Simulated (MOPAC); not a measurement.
# RM1 run of C8H6 (phenylacetylene)

We compute a structure relaxation of C8H6 (phenylacetylene). 

The calculation is run with MOPAC 23.2.5.

6 further runs of the same task are left out: 1 that didn't finish, 5 set aside as unsound or not needed.

**The experiment to reproduce.**

NIST CCCBDB quotes, for the gas: dipole moment 0.66 D.

How close the calculation comes is told below.

## 1. Starting point

C8H6: 14 atoms, total charge 0, spin state singlet. As SMILES, `C#Cc1ccccc1`. All atoms were displaced at random from a relaxed shape. The run starts from this shape.

Bond lengths: C1–C2 1.198 Å, C2–C3 1.403 Å, C3–C4 1.406 Å, C4–C5 1.388 Å, C5–C6 1.386 Å, C6–C7 1.389 Å, C3–C8 1.404 Å, C7–C8 1.376 Å, C1–H9 1.065 Å, C4–H10 1.055 Å, C5–H11 1.078 Å, C6–H12 1.104 Å, C7–H13 1.086 Å, C8–H14 1.079 Å. Some angles: C1–C2–C3 179.8°, C2–C3–C4 120.7°, C2–C3–C8 119.7°, C4–C3–C8 119.6°, C3–C4–C5 119.4°, C4–C5–C6 120.3°, C5–C6–C7 120.5°, C6–C7–C8 120.1°, C3–C8–C7 120.1°, C2–C1–H9 177.3°.

## 2. A geometry optimisation at RM1

Input file run.mop:

```
DISP GRADIENTS BONDS GNORM=0.05 CYCLES=300 RM1 AUX(PRECISION=6) T=10M THREADS=1


C      1.293241 +1    -0.534906 +1     3.014973 +1
C      0.834506 +1    -0.342083 +1     1.925581 +1
C      0.291852 +1    -0.115074 +1     0.651798 +1
C      0.570206 +1     1.073335 +1    -0.045362 +1
C      0.023159 +1     1.267648 +1    -1.305662 +1
C     -0.816130 +1     0.313024 +1    -1.857059 +1
C     -1.094215 +1    -0.861772 +1    -1.171102 +1
C     -0.563745 +1    -1.070886 +1     0.080778 +1
H      1.735205 +1    -0.670533 +1     3.974383 +1
H      1.217602 +1     1.784149 +1     0.388810 +1
H      0.223226 +1     2.178338 +1    -1.847323 +1
H     -1.240892 +1     0.477194 +1    -2.862869 +1
H     -1.742680 +1    -1.604118 +1    -1.627695 +1
H     -0.784911 +1    -1.969240 +1     0.636694 +1
```

On the command line:

```sh
mopac run.mop
```

run.out:

```text
MOPAC v23.2.5
RM1 CALCULATION RESULTS
[...]
 *  GNORM      - EXIT WHEN GRADIENT NORM DROPS BELOW 0.050
[...]
           Empirical Formula: C8 H6  =    14 atoms
      MOLECULAR POINT GROUP   :   C2v
[...]
 CYCLE:     1 TIME:   0.008 TIME LEFT: 10.00M  GRAD.:    82.458 HEAT:  71.67272
[...]
 CYCLE:    35 TIME:   0.004 TIME LEFT: 10.00M  GRAD.:     0.045 HEAT:  69.99855
[...]
     SCF FIELD WAS ACHIEVED
[...]
                              SUM =         69.99855 KCAL/MOL = FINAL HEAT OF FORMATION
          TOTAL ENERGY            =      -1084.50746 EV
          ELECTRONIC ENERGY       =      -4641.98192 EV
          CORE-CORE REPULSION     =       3557.47446 EV
          COSMO AREA              =        148.87 SQUARE ANGSTROMS
          COSMO VOLUME            =        140.09 CUBIC ANGSTROMS
          GRADIENT NORM           =          0.04477          =       0.01197 PER ATOM
          IONIZATION POTENTIAL    =          9.140941 EV
          HOMO LUMO ENERGIES (EV) =         -9.141  0.264
          NO. OF FILLED LEVELS    =         19
          MOLECULAR WEIGHT        =        102.1354         POINT GROUP:  C2v
[...]
                             CARTESIAN COORDINATES
   1    C        1.299937618    -0.518586530     2.998984705
   2    C        0.834432887    -0.335373512     1.928989279
   3    C        0.279298240    -0.116995134     0.651421731
   4    C        0.571561380     1.059340245    -0.039231010
   5    C        0.023108488     1.268344221    -1.297635733
   6    C       -0.811490588     0.312106663    -1.864402709
   7    C       -1.100736243    -0.858648624    -1.173067680
   8    C       -0.557942191    -1.078900292     0.085954171
   9    H        1.715265376    -0.682271514     3.952914898
  10    H        1.228217170     1.810469033     0.408989513
  11    H        0.249311200     2.188688454    -1.843989310
  12    H       -1.241115396     0.481064170    -2.856049682
  13    H       -1.757739674    -1.609622787    -1.621346757
[...]
              NET ATOMIC CHARGES AND DIPOLE CONTRIBUTIONS
  ATOM NO.   TYPE          CHARGE      No. of ELECS.   s-Pop       p-Pop
    1          C          -0.177044        4.1770     1.20634     2.97071
    2          C          -0.118712        4.1187     1.17724     2.94148
    3          C           0.052185        3.9478     1.13216     2.81566
    4          C          -0.094716        4.0947     1.17916     2.91556
    5          C          -0.104847        4.1048     1.17867     2.92617
    6          C          -0.098958        4.0990     1.17923     2.91972
    7          C          -0.104852        4.1049     1.17869     2.92616
    8          C          -0.094717        4.0947     1.17916     2.91556
    9          H           0.192378        0.8076     0.80762
   10          H           0.114505        0.8855     0.88549
   11          H           0.107174        0.8928     0.89283
   12          H           0.105927        0.8941     0.89407
[...]
 DIPOLE           X         Y         Z       TOTAL
 POINT-CHG.    -0.168     0.066    -0.390     0.429
 HYBRID         0.064    -0.025     0.147     0.162
 SUM           -0.104     0.040    -0.242     0.267
[...]
 * JOB ENDED NORMALLY *
[...]
```

Run time: 0.24 s. Hardware: 1 thread of Arm Neoverse N1, shared host.

The path in brief:

```
step  energy from the first frame kept (eV)  largest force (eV/Å)
   0                                 0.0000                1.8735
   2                                -0.0557                1.0162
   4                                -0.0612                0.8524
   6                                -0.0698                0.3160
   8                                -0.0713                0.2315
  10                                -0.0717                0.2321
  12                                -0.0722                0.1325
  14                                -0.0722                0.1174
  16                                -0.0722                0.1322
  18                                -0.0724                0.0602
  20                                -0.0724                0.0670
  22                                -0.0725                0.0352
  24                                -0.0725                0.0078
  26                                -0.0726                0.0134
  28                                -0.0726                0.0042
  30                                -0.0726                0.0023
  32                                -0.0726                0.0019
  34                                -0.0726                0.0010
```

After the run. Bond lengths: C1–C2 1.181 Å, C2–C3 1.410 Å, C3–C4 1.395 Å, C4–C5 1.389 Å, C5–C6 1.390 Å, C6–C7 1.390 Å, C3–C8 1.395 Å, C7–C8 1.389 Å, C1–H9 1.053 Å, C4–H10 1.094 Å, C5–H11 1.094 Å, C6–H12 1.094 Å, C7–H13 1.094 Å, C8–H14 1.094 Å. Some angles: C1–C2–C3 180.0°, C2–C3–C4 119.8°, C2–C3–C8 119.8°, C4–C3–C8 120.4°, C3–C4–C5 119.5°, C4–C5–C6 120.2°, C5–C6–C7 120.1°, C6–C7–C8 120.2°, C3–C8–C7 119.5°, C2–C1–H9 180.0°.

## 3. Results

Level: RM1.

| quantity | value |
| --- | --- |
| total energy at the end | -39.85491 Eh |
| dipole moment | 0.27 D |
| HOMO energy | -9.14 eV |
| LUMO energy | 0.26 eV |
| HOMO–LUMO gap | 9.40 eV |
| heat of formation | 70.0 kcal/mol |

**Reading.** At the final geometry: Bond lengths: C1–C2 1.181 Å, C2–C3 1.410 Å, C3–C4 1.395 Å, C4–C5 1.389 Å, C5–C6 1.390 Å, C6–C7 1.390 Å, C3–C8 1.395 Å, C7–C8 1.389 Å, C1–H9 1.053 Å, C4–H10 1.094 Å, C5–H11 1.094 Å, C6–H12 1.094 Å, C7–H13 1.094 Å, C8–H14 1.094 Å. Some angles: C1–C2–C3 180.0°, C2–C3–C4 119.8°, C2–C3–C8 119.8°, C4–C3–C8 120.4°, C3–C4–C5 119.5°, C4–C5–C6 120.2°, C5–C6–C7 120.1°, C6–C7–C8 120.2°, C3–C8–C7 119.5°, C2–C1–H9 180.0°. The optimisation took 34 steps and changed the energy by -0.073 eV. Experiment gives 0.66 D for the dipole moment (NIST CCCBDB), so the computed value is 0.39 D (60 %) too low.
